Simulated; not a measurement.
**CH4AlFOSi: a spread of methods and bases**

How do the results and run time of CH4AlFOSi respond when the settings are drawn wide?

Computed with an electronic-structure code, Gaussian basis. Level: the settings change from run to run.

## 1. The relaxed structure

An earlier PBE0-D4 in a triple-zeta def2 set relaxation fixed the geometry.

SMILES `[F][Al]1[O]C[SiH2]1`, 9 atoms, charge 0, spin multiplicity 1.

Atoms are counted from 1 here; the program's logs count them from 0.

Bond lengths: F1–Al2 1.642 Å, Al2–O3 1.718 Å, Al2–Si5 2.388 Å, O3–C4 1.441 Å, C4–Si5 1.934 Å, C4–H6 1.095 Å, C4–H7 1.095 Å, Si5–H8 1.488 Å, Si5–H9 1.488 Å. Angles: F1–Al2–O3 126.3°, F1–Al2–Si5 153.0°, O3–Al2–Si5 80.7°, Al2–O3–C4 104.0°, O3–C4–Si5 105.7°, O3–C4–H6 109.6°, O3–C4–H7 109.6°, Si5–C4–H6 111.9°, Si5–C4–H7 111.9°, H6–C4–H7 108.1°, Al2–Si5–C4 69.6°, Al2–Si5–H8 121.6°, Al2–Si5–H9 121.6°, C4–Si5–H8 114.8°, C4–Si5–H9 114.8°, H8–Si5–H9 108.9°.

Geometry (Å):

```xyz
9

F    -1.8676   -2.3541    1.3608
Al   -0.9356   -1.1841    0.6841
O    -1.2209    0.5084    0.7485
C    -0.1221    1.0747    0.0070
Si    0.9492   -0.4271   -0.5724
H    -0.5092    1.6513   -0.8391
H     0.4430    1.7555    0.6515
H     2.3262   -0.4644   -0.0100
H     1.0255   -0.6064   -2.0475
```

## 2. PBE0-DH/STO-3G

in.yaml reads:

```yaml
crystal:
  periodic: [false, false, false]
  atoms:
    - {symbol: F, position_ang: [-1.867643, -2.354096, 1.360771]}
    - {symbol: Al, position_ang: [-0.935608, -1.184128, 0.684067]}
    - {symbol: O, position_ang: [-1.220860, 0.508417, 0.748544]}
    - {symbol: C, position_ang: [-0.122098, 1.074705, 0.007017]}
    - {symbol: Si, position_ang: [0.949224, -0.427147, -0.572429]}
    - {symbol: H, position_ang: [-0.509245, 1.651323, -0.839074]}
    - {symbol: H, position_ang: [0.443041, 1.755482, 0.651533]}
    - {symbol: H, position_ang: [2.326195, -0.464405, -0.010050]}
    - {symbol: H, position_ang: [1.025498, -0.606351, -2.047479]}
basis:
  gaussian: {orbitals: STO-3G}
hamiltonian: {xc: {name: PBE0-DH}}
```

The run is started by

```console
$ dft run in.yaml --threads 4 --pin off --events-out ev --progress --plain --max-ram 10444MiB
```

Standard output:

```text
Functional definition: PBE0-DH
  name "PBE0-DH"
  cite "Brémond & Adamo, J. Chem. Phys. 135, 024106 (2011) doi:10.1063/1.3604569"
  cite "Perdew, Burke & Ernzerhof, Phys. Rev. Lett. 77, 3865 (1996) doi:10.1103/PhysRevLett.77.3865"
  parameter a = 1/2
  parameter c = 1/8
  exchange = (1 - a)*pbe_x + a*exact_x
  correlation = (1 - c)*pbe_c + c*(mp2_os + mp2_ss)
465 factors; integrals over basis functions are off by at most 5.1e-5 eV
mean field evaluation 1: about -20071.9424 eV, gradient 3.0e1 eV
mean field evaluation 2: about -20071.9785 eV, gradient 3.0e1 eV
mean field evaluation 4: about -20075.6110 eV, gradient 2.2e0 eV
mean field evaluation 8: about -20075.6289 eV, gradient 2.7e-2 eV
mean field evaluation 16: about -20075.6289 eV, gradient 2.3e-6 eV
mean field -20075.62885966 eV, -737.7657528426 hartree, gradient 2.3e-6 eV, S^2 0.000000; 0 other end points of the search recorded, 0 dependent functions left out
13 core orbitals not correlated: weight in the atoms' cores, before any rotation towards them, 0.999 or more for the frozen orbitals, at most 0.000 for the correlated occupied ones
reference -20075.62887004 eV, -737.7657532241 hartree; 14, 14 occupied and 10, 10 virtual orbitals, 465 factors
second order -6.79590130 eV of doubles, -0.00000000 eV of singles
Total energy: -20076.47835771 eV, -737.7969713199 hartree
```

Wall time 0.35 s (4 threads of Intel Xeon 6975P-C, shared host).

## 3. wB97/cc-pVTZ

Set apart from the defaults: high accuracy, the search for lower states set to off.

in.yaml: that of step 2 with these lines changed.

```diff
@@ -13,3 +13,6 @@
 basis:
-  gaussian: {orbitals: STO-3G}
-hamiltonian: {xc: {name: PBE0-DH}}
+  gaussian: {orbitals: cc-pVTZ}
+hamiltonian: {xc: {name: wB97}}
+accuracy: high
+scf: {lower_state_search: off}
+output: {forces: true}
```

Launched as before.

Standard output (excerpt; [...] marks lines left out):

```text
Functional definition: wB97
  name "wB97"
  cite "Chai & Head-Gordon, J. Chem. Phys. 128, 084106 (2008) doi:10.1063/1.2834918"
  cite "Becke, J. Chem. Phys. 107, 8554 (1997) doi:10.1063/1.475007"
[...]
  # The coefficients of nought are those of the uniform gas.
[...]
      + integral(e_c_pw_opposite_spin*poly(b97_u_opposite, 1, cos1, cos2, cos3, cos4))
[...]
3758 factors; integrals over basis functions are off by at most 5.2e-9 eV
763 factors; integrals over basis functions are off by at most 2.1e-9 eV
[...]
mean field -20344.37176981 eV, -747.6418726302 hartree, gradient 2.7e-8 eV, S^2 0.000000; 0 other end points of the search recorded, 0 dependent functions left out
[...]
reference -20344.37176856 eV, -747.6418725841 hartree; 27, 27 occupied and 187, 187 virtual orbitals, 3758 factors
Total energy: -20344.37176856 eV, -747.6418725841 hartree
Atom 0 at    -1.867643    -2.354096     1.360771 Å, force    -0.298314    -0.386786     0.217461 eV/Å
Atom 1 at    -0.935608    -1.184128     0.684067 Å, force     0.367260     0.119075    -0.242842 eV/Å
Atom 2 at    -1.220860     0.508417     0.748544 Å, force    -0.166045     0.107409     0.098493 eV/Å
Atom 3 at    -0.122098     1.074705     0.007017 Å, force     0.227123     0.209449    -0.159502 eV/Å
Atom 4 at     0.949224    -0.427147    -0.572429 Å, force    -0.044863    -0.095033     0.035235 eV/Å
Atom 5 at    -0.509245     1.651323    -0.839074 Å, force    -0.001738     0.013651     0.040914 eV/Å
Atom 6 at     0.443041     1.755482     0.651533 Å, force    -0.038724     0.009641    -0.016695 eV/Å
Atom 7 at     2.326195    -0.464405    -0.010050 Å, force    -0.040609     0.009341    -0.015256 eV/Å
Atom 8 at     1.025498    -0.606351    -2.047479 Å, force    -0.004090     0.013254     0.042192 eV/Å
Dipole moment:     0.357327     0.042179    -0.231268 e Å
Checks for a lower state left out: stability, starts, cluster_reference, orbital_swaps, neighbouring_geometries, increment
```

It took 11 s on 4 threads of Intel Xeon 6975P-C, shared host; peak memory 1.1 GiB.

Largest force 0.535 eV/Å, dipole 2.05 D.

## 4. HF/pcseg-2

Options: charge +1, multiplicity 2, a point charge of 2.00 e beside it, high accuracy.

in.yaml: that of step 3 with these lines changed.

```diff
@@ -13,6 +13,7 @@
 basis:
-  gaussian: {orbitals: cc-pVTZ}
-hamiltonian: {xc: {name: wB97}}
+  gaussian: {orbitals: pcseg-2, point_charges: [{charge: 2.00, position_ang: [5.287, -0.822, 0.836]}]}
+total_charge: 1
+magnetization: {spin_polarized: true, initial_magnetization: 1}
+hamiltonian: {xc: {name: HF}}
 accuracy: high
-scf: {lower_state_search: off}
 output: {forces: true}
```

The command is unchanged.

Standard output (excerpt; [...] marks lines left out):

```text
Functional definition: HF
  name "HF"
  cite "Fock, Z. Phys. 61, 126 (1930) doi:10.1007/BF01340294"
  parent pbe
[...]
3890 factors; integrals over basis functions are off by at most 2.0e-8 eV
[...]
mean field -20273.21920739 eV, -745.0270641900 hartree, gradient 2.8e-8 eV, S^2 0.760852; 5 other end points of the search recorded, 0 dependent functions left out
[...]
reference -20273.21920739 eV, -745.0270641900 hartree; 27, 26 occupied and 187, 188 virtual orbitals, 3890 factors
Total energy: -20273.21920739 eV, -745.0270641900 hartree
Atom 0 at    -1.867643    -2.354096     1.360771 Å, force     1.260748     1.802576    -0.844099 eV/Å
Atom 1 at    -0.935608    -1.184128     0.684067 Å, force    -1.176812    -6.038447     0.925544 eV/Å
Atom 2 at    -1.220860     0.508417     0.748544 Å, force    -0.562667     3.746390     0.134121 eV/Å
Atom 3 at    -0.122098     1.074705     0.007017 Å, force     1.567217     0.770483    -0.782593 eV/Å
Atom 4 at     0.949224    -0.427147    -0.572429 Å, force    -0.620203    -0.552213    -0.907417 eV/Å
Atom 5 at    -0.509245     1.651323    -0.839074 Å, force    -0.438835    -0.001963     0.544863 eV/Å
Atom 6 at     0.443041     1.755482     0.651533 Å, force    -0.897305     0.058692     0.113214 eV/Å
Atom 7 at     2.326195    -0.464405    -0.010050 Å, force     0.527970     0.133261     0.339247 eV/Å
Atom 8 at     1.025498    -0.606351    -2.047479 Å, force     0.080402     0.135112     0.511409 eV/Å
Dipole moment:    -0.401298     0.835927    -0.375717 e Å
```

Run time: 27 s. Hardware: 4 threads of Intel Xeon 6975P-C, shared host; peak memory 1.4 GiB.

Largest force 6.221 eV/Å, ⟨S²⟩ 0.761.

## 5. B3LYP/6-31G

Set apart from the defaults: high accuracy.

in.yaml: that of step 4 with these lines changed.

```diff
@@ -13,6 +13,4 @@
 basis:
-  gaussian: {orbitals: pcseg-2, point_charges: [{charge: 2.00, position_ang: [5.287, -0.822, 0.836]}]}
-total_charge: 1
-magnetization: {spin_polarized: true, initial_magnetization: 1}
-hamiltonian: {xc: {name: HF}}
+  gaussian: {orbitals: 6-31G}
+hamiltonian: {xc: {name: B3LYP}}
 accuracy: high
```

Launched as before.

Standard output (excerpt; [...] marks lines left out):

```text
Functional definition: B3LYP
  name "B3LYP"
  cite "Stephens, Devlin, Chabalowski & Frisch, J. Phys. Chem. 98, 11623 (1994) doi:10.1021/j100096a001"
  cite "Becke, Phys. Rev. A 38, 3098 (1988) doi:10.1103/PhysRevA.38.3098"
  cite "Lee, Yang & Parr, Phys. Rev. B 37, 785 (1988) doi:10.1103/PhysRevB.37.785"
  cite "Vosko, Wilk & Nusair, Can. J. Phys. 58, 1200 (1980) doi:10.1139/p80-159"
[...]
1480 factors; integrals over basis functions are off by at most 4.0e-9 eV
[...]
mean field -20339.94568479 eV, -747.4792170055 hartree, gradient 1.4e-8 eV, S^2 0.000000; 0 other end points of the search recorded, 0 dependent functions left out
[...]
reference -20339.94572784 eV, -747.4792185879 hartree; 27, 27 occupied and 34, 34 virtual orbitals, 1480 factors
Total energy: -20339.94572784 eV, -747.4792185879 hartree
Atom 0 at    -1.867643    -2.354096     1.360771 Å, force    -1.119897    -1.440641     0.815549 eV/Å
Atom 1 at    -0.935608    -1.184128     0.684067 Å, force     0.953723    -0.312876    -0.587378 eV/Å
Atom 2 at    -1.220860     0.508417     0.748544 Å, force    -1.121233     0.828056     0.658689 eV/Å
Atom 3 at    -0.122098     1.074705     0.007017 Å, force     0.560113     1.336915    -0.450936 eV/Å
Atom 4 at     0.949224    -0.427147    -0.572429 Å, force     0.488900    -0.410941    -0.283685 eV/Å
Atom 5 at    -0.509245     1.651323    -0.839074 Å, force     0.013951     0.051298    -0.002639 eV/Å
Atom 6 at     0.443041     1.755482     0.651533 Å, force     0.004879     0.050339    -0.016509 eV/Å
Atom 7 at     2.326195    -0.464405    -0.010050 Å, force     0.229309    -0.037979     0.120575 eV/Å
Atom 8 at     1.025498    -0.606351    -2.047479 Å, force    -0.009746    -0.064171    -0.253666 eV/Å
Dipole moment:     0.523113     0.057287    -0.338209 e Å
```

Run time: 1.6 s. Hardware: 4 threads of Intel Xeon 6975P-C, shared host.

Largest force 1.999 eV/Å, dipole 3.00 D.

[end of part 1 of 2]
